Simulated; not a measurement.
# ZrH2 (singlet): one geometry, many settings at angle H2–Zr1–H3 = 142.2°

Aim: run ZrH2 (singlet) at one geometry under a spread of methods and options, and see what each costs and gives.

Computed with an electronic-structure code, Gaussian basis. Level: the settings change from run to run.

21 further runs of the same task are left out: 14 for a known fault of the program, 5 that didn't finish, 2 set aside as unsound or not needed.

### Step 1. The system

The geometry derives from a PBE0/def2-TZVP stationary point (not a proven minimum). One angle is set to the value named; bond lengths are kept. No spin-orbit coupling is included. Elements past krypton take def2 core potentials.

3 atoms, charge 0, spin multiplicity 1.

Atoms are counted from 1 here; the program's logs count them from 0.

Bond lengths: Zr1–H2 1.929 Å, Zr1–H3 1.929 Å. Angles: H2–Zr1–H3 142.2°.

### Step 2. CISD/def2-SVP

File in.yaml:

```yaml
crystal:
  periodic: [false, false, false]
  atoms:
    - {symbol: Zr, position_ang: [-0.013508, 0.000000, 0.000000]}
    - {symbol: H, position_ang: [0.611264, 0.000000, -1.824809]}
    - {symbol: H, position_ang: [0.611264, 0.000000, 1.824809]}
basis:
  gaussian: {orbitals: def2-SVP}
correlation: {active_space: {ras: {orbitals: [3, 0, 34], electrons: 6, max_holes: 2, max_particles: 2}, fixed_orbitals: true}}
scf: {lower_state_search: off}
```

On the command line:

```
dft run in.yaml --threads 1 --pin off --events-out ev --progress --plain --max-ram 2393MiB
```

What it wrote:

```text
Functional definition: HF
  name "HF"
  cite "Fock, Z. Phys. 61, 126 (1930) doi:10.1007/BF01340294"
  parent pbe
  exchange = exact_x
  correlation = 0
these checks for a lower state are left out or cut short: stability, starts, cluster_reference, orbital_swaps, neighbouring_geometries, increment
436 factors; integrals over basis functions are off by at most 1.0e-3 eV
mean field evaluation 1: about -1292.0719 eV, gradient 1.7e1 eV
mean field evaluation 2: about -1292.0740 eV, gradient 1.7e1 eV
mean field evaluation 4: about -1293.7037 eV, gradient 1.8e0 eV
mean field evaluation 8: about -1293.7395 eV, gradient 2.6e-1 eV
mean field evaluation 16: about -1293.7415 eV, gradient 2.1e-6 eV
mean field -1293.74147607 eV, -47.5441223160 hartree, gradient 2.1e-6 eV, S^2 0.000000; 0 other end points of the search recorded, 0 dependent functions left out
reference -1293.74147607 eV, -47.5441223160 hartree; 7, 7 occupied and 34, 34 virtual orbitals, 436 factors
state -1296.51731681 eV, -47.6461325817 hartree
Total energy: -1296.51731681 eV, -47.6461325817 hartree
Checks for a lower state left out: stability, starts, cluster_reference, orbital_swaps, neighbouring_geometries, increment
```

Wall time 2.6 s (1 thread of Intel Xeon at 2.50GHz, shared host).

From the report: 3,941 determinants.

### Step 3. NEVPT2(2,9)/def2-mTZVP

File in.yaml:

```yaml
crystal:
  periodic: [false, false, false]
  atoms:
    - {symbol: Zr, position_ang: [-0.013508, 0.000000, 0.000000]}
    - {symbol: H, position_ang: [0.611264, 0.000000, -1.824809]}
    - {symbol: H, position_ang: [0.611264, 0.000000, 1.824809]}
basis:
  gaussian: {orbitals: def2-mTZVP}
correlation: {method: sc_nevpt2, electrons: outside_noble_gas, active_space: {window: {electrons: 2, orbitals: 9}}}
accuracy: high
```

The command is unchanged.

What it wrote, cut to the lines that bear on the results:

```text
Functional definition: HF
  name "HF"
  cite "Fock, Z. Phys. 61, 126 (1930) doi:10.1007/BF01340294"
  parent pbe
[...]
849 factors; integrals over basis functions are off by at most 3.0e-9 eV
[...]
mean field -1293.84899729 eV, -47.5480736479 hartree, gradient 8.4e-8 eV, S^2 0.000000; 11 other end points of the search recorded, 0 dependent functions left out; unrestricted orbitals would lower it
reference -1293.84899729 eV, -47.5480736479 hartree; 7, 7 occupied and 32, 32 virtual orbitals, 849 factors
state -1294.87400932 eV, -47.5857421454 hartree
state -1294.87400932 eV, -47.5857421454 hartree; corrected -1295.97259089 eV, -47.6261142733 hartree
state -1294.86498930 eV, -47.5854106658 hartree
state -1294.86498930 eV, -47.5854106658 hartree; corrected -1295.98744190 eV, -47.6266600379 hartree
state -1294.86498930 eV, -47.5854106658 hartree; corrected -1295.98744190 eV, -47.6266600379 hartree
state -1294.86485768 eV, -47.5854058290 hartree
state -1294.86485768 eV, -47.5854058290 hartree; corrected -1295.98503582 eV, -47.6265716160 hartree
state -1294.86498930 eV, -47.5854106658 hartree; corrected -1295.98744190 eV, -47.6266600379 hartree
the orbitals are reached from a further start. From the first start the search ends at -1294.86329540 eV, -47.5853484162 hartree
WARN: the results are in doubt because another end's mean lies 0.009 eV lower, and its corrected mean 0.015 eV higher
Total energy: -1295.98744190 eV, -47.6266600379 hartree
In doubt: another end's mean lies 0.009 eV lower, and its corrected mean 0.015 eV higher
```

It took 68 s on 1 thread of Intel Xeon at 2.50GHz, shared host.

From the report: 27 determinants; active occupations 1.46, 0.27, 0.24, 0.01, 0.01, 0.01, 0.00, 0.00, 0.00. The program marks this result as in doubt; its last lines say why.

### Step 4. CCSD on RHF/def2-SVP

File in.yaml:

```yaml
crystal:
  periodic: [false, false, false]
  atoms:
    - {symbol: Zr, position_ang: [-0.013508, 0.000000, 0.000000]}
    - {symbol: H, position_ang: [0.611264, 0.000000, -1.824809]}
    - {symbol: H, position_ang: [0.611264, 0.000000, 1.824809]}
basis:
  gaussian: {orbitals: def2-SVP}
magnetization: {spin_polarized: false}
correlation: {method: ccsd, electrons: valence}
scf: {lower_state_search: off}
```

Launched as before.

What it wrote, cut to the lines that bear on the results:

```text
Functional definition: HF
  name "HF"
  cite "Fock, Z. Phys. 61, 126 (1930) doi:10.1007/BF01340294"
  parent pbe
[...]
436 factors; integrals over basis functions are off by at most 1.0e-3 eV
[...]
mean field -1293.74147607 eV, -47.5441223160 hartree, gradient 2.1e-6 eV, S^2 0.000000; 0 other end points of the search recorded, 0 dependent functions left out
reference -1293.74147607 eV, -47.5441223160 hartree; 7, 7 occupied and 34, 34 virtual orbitals, 436 factors
second order -5.86698569 eV of doubles, -0.00000000 eV of singles
cycle   1  -6.23460015 eV  change   -3.7e-1 eV  update   8.4e-2
[...]
cycle  16  -6.62006181 eV  change   -2.5e-6 eV  update   1.3e-5
Total energy: -1300.36153788 eV, -47.7874051004 hartree
Checks for a lower state left out: stability, starts, cluster_reference, orbital_swaps, neighbouring_geometries, increment
```

It took 1.5 s on 1 thread of Intel Xeon at 2.50GHz, shared host.

From the report: correlation -6.6201 eV; T1 0.024; largest double amplitude 0.16.

### Step 5. CCSD(T) on RHF/def2-SVPD

Edit in.yaml of step 4 so:

```diff
@@ -7,5 +7,4 @@
 basis:
-  gaussian: {orbitals: def2-SVP}
+  gaussian: {orbitals: def2-SVPD}
 magnetization: {spin_polarized: false}
-correlation: {method: ccsd, electrons: valence}
-scf: {lower_state_search: off}
+correlation: {method: ccsd_t, electrons: valence}
```

Same command.

What it wrote, cut to the lines that bear on the results:

```text
Functional definition: HF
  name "HF"
  cite "Fock, Z. Phys. 61, 126 (1930) doi:10.1007/BF01340294"
  parent pbe
[...]
481 factors; integrals over basis functions are off by at most 9.9e-4 eV
[...]
mean field -1293.77901998 eV, -47.5455020294 hartree, gradient 1.3e-6 eV, S^2 0.000000; 12 other end points of the search recorded, 0 dependent functions left out; unrestricted orbitals would lower it
determinant -1293.77901998 eV, -47.5455020294 hartree, with singles and doubles -1300.70167703 eV, -47.7999049836 hartree
determinant -1293.27157859 eV, -47.5268539022 hartree, with singles and doubles -1299.71579893 eV, -47.7636746316 hartree
determinant -1293.26182746 eV, -47.5264955547 hartree, with singles and doubles -1299.70486604 eV, -47.7632728554 hartree
determinant -1293.17358585 eV, -47.5232527353 hartree, with singles and doubles -1299.68961507 eV, -47.7627123924 hartree
determinant -1292.21649469 eV, -47.4880802840 hartree, with singles and doubles -1298.77493553 eV, -47.7290985395 hartree
determinant -1291.56965184 eV, -47.4643092476 hartree, with singles and doubles -1298.05269707 eV, -47.7025567654 hartree
reference -1293.77901998 eV, -47.5455020294 hartree; 7, 7 occupied and 43, 43 virtual orbitals, 481 factors
second order -6.16166475 eV of doubles, -0.00000000 eV of singles
cycle   1  -6.92557840 eV  change   -2.9e-3 eV  update   3.6e-3
[...]
cycle  13  -6.92999036 eV  change    2.9e-6 eV  update   2.3e-6
perturbative correction -0.31291307 eV, -0.0114993430 hartree
Total energy: -1301.02192341 eV, -47.8116738210 hartree
```

Run time: 9.5 s. Hardware: 1 thread of Intel Xeon at 2.50GHz, shared host.

From the report: correlation -7.2429 eV; T1 0.023; largest double amplitude 0.15.

### Step 6. CCSD on UHF/def2-SVP

File in.yaml:

```yaml
crystal:
  periodic: [false, false, false]
  atoms:
    - {symbol: Zr, position_ang: [-0.013508, 0.000000, 0.000000]}
    - {symbol: H, position_ang: [0.611264, 0.000000, -1.824809]}
    - {symbol: H, position_ang: [0.611264, 0.000000, 1.824809]}
basis:
  gaussian: {orbitals: def2-SVP, point_charges: [{charge: 0.50, position_ang: [3.603, -0.761, 0.999]}]}
magnetization: {spin_polarized: true, initial_magnetization: 0}
correlation: {method: ccsd, electrons: all}
accuracy: high
scf: {omitted_lower_state_checks: [cluster_reference]}
```

Launched as before.

What it wrote, cut to the lines that bear on the results:

```text
Functional definition: HF
  name "HF"
  cite "Fock, Z. Phys. 61, 126 (1930) doi:10.1007/BF01340294"
  parent pbe
[...]
833 factors; integrals over basis functions are off by at most 2.4e-9 eV
[...]
mean field -1294.80790792 eV, -47.5833129638 hartree, gradient 2.0e-8 eV, S^2 0.994810; 16 other end points of the search recorded, 0 dependent functions left out
reference -1294.80790792 eV, -47.5833129638 hartree; 7, 7 occupied and 34, 34 virtual orbitals, 833 factors
second order -5.27034607 eV of doubles, -0.00000000 eV of singles
cycle   1  -5.66023749 eV  change   -3.9e-1 eV  update   7.2e-2
[...]
cycle  56  -5.94946781 eV  change  -3.0e-10 eV  update   1.0e-9
WARN: the results are in doubt because among natural orbitals full CI differs from the method by +0.260 eV
Total energy: -1300.75737573 eV, -47.8019518731 hartree
In doubt: among natural orbitals full CI differs from the method by +0.260 eV
Checks for a lower state left out: cluster_reference
```

Run time: 21 s. Hardware: 1 thread of Intel Xeon at 2.50GHz, shared host.

From the report: ⟨S²⟩ of the determinant 0.995 (pure singlet: 0.00); correlation -5.9495 eV; T1 0.037; largest double amplitude 0.10. The determinant is far from a pure spin state, so its energy mixes those of several spin states (harmless only where they are near-degenerate, as at dissociation). The program marks this result as in doubt; its last lines say why.

### Step 7. All runs side by side

Where basis and cores are those of an earlier FCI/def2-SVP run (-1296.9622 eV), and the state is the same kind, the miss against it is given. † marks a result that the program doubts.

| level | correlated | functions | energy (eV) | from FCI (meV) | time |
| --- | --- | --- | --- | --- | --- |
| CISD/def2-SVP | outside noble gas | 41 | -1296.5173 | 444.9 | 2.6 s |
| NEVPT2(2,9)/def2-mTZVP † | outside noble gas | 39 | -1295.9874 |  | 68 s |
| CCSD on RHF/def2-SVP | valence | 41 | -1300.3615 |  | 1.5 s |
| CCSD(T) on RHF/def2-SVPD | valence | 50 | -1301.0219 |  | 9.5 s |
| CCSD on UHF/def2-SVP (beside a point charge) † | all | 41 | -1300.7574 |  | 21 s |

### Step 8. Results

| quantity | value |
| --- | --- |
| runs | 5 |
| quickest | CCSD on RHF/def2-SVP, 1.5 s |
| slowest | NEVPT2(2,9)/def2-mTZVP †, 68 s |

Total energies in different bases, with other cores or another treatment of relativity can't be set against each other. NEVPT2(2,9)/def2-mTZVP † took 46 times as long as CCSD on RHF/def2-SVP; the jobs differ in more than the method.
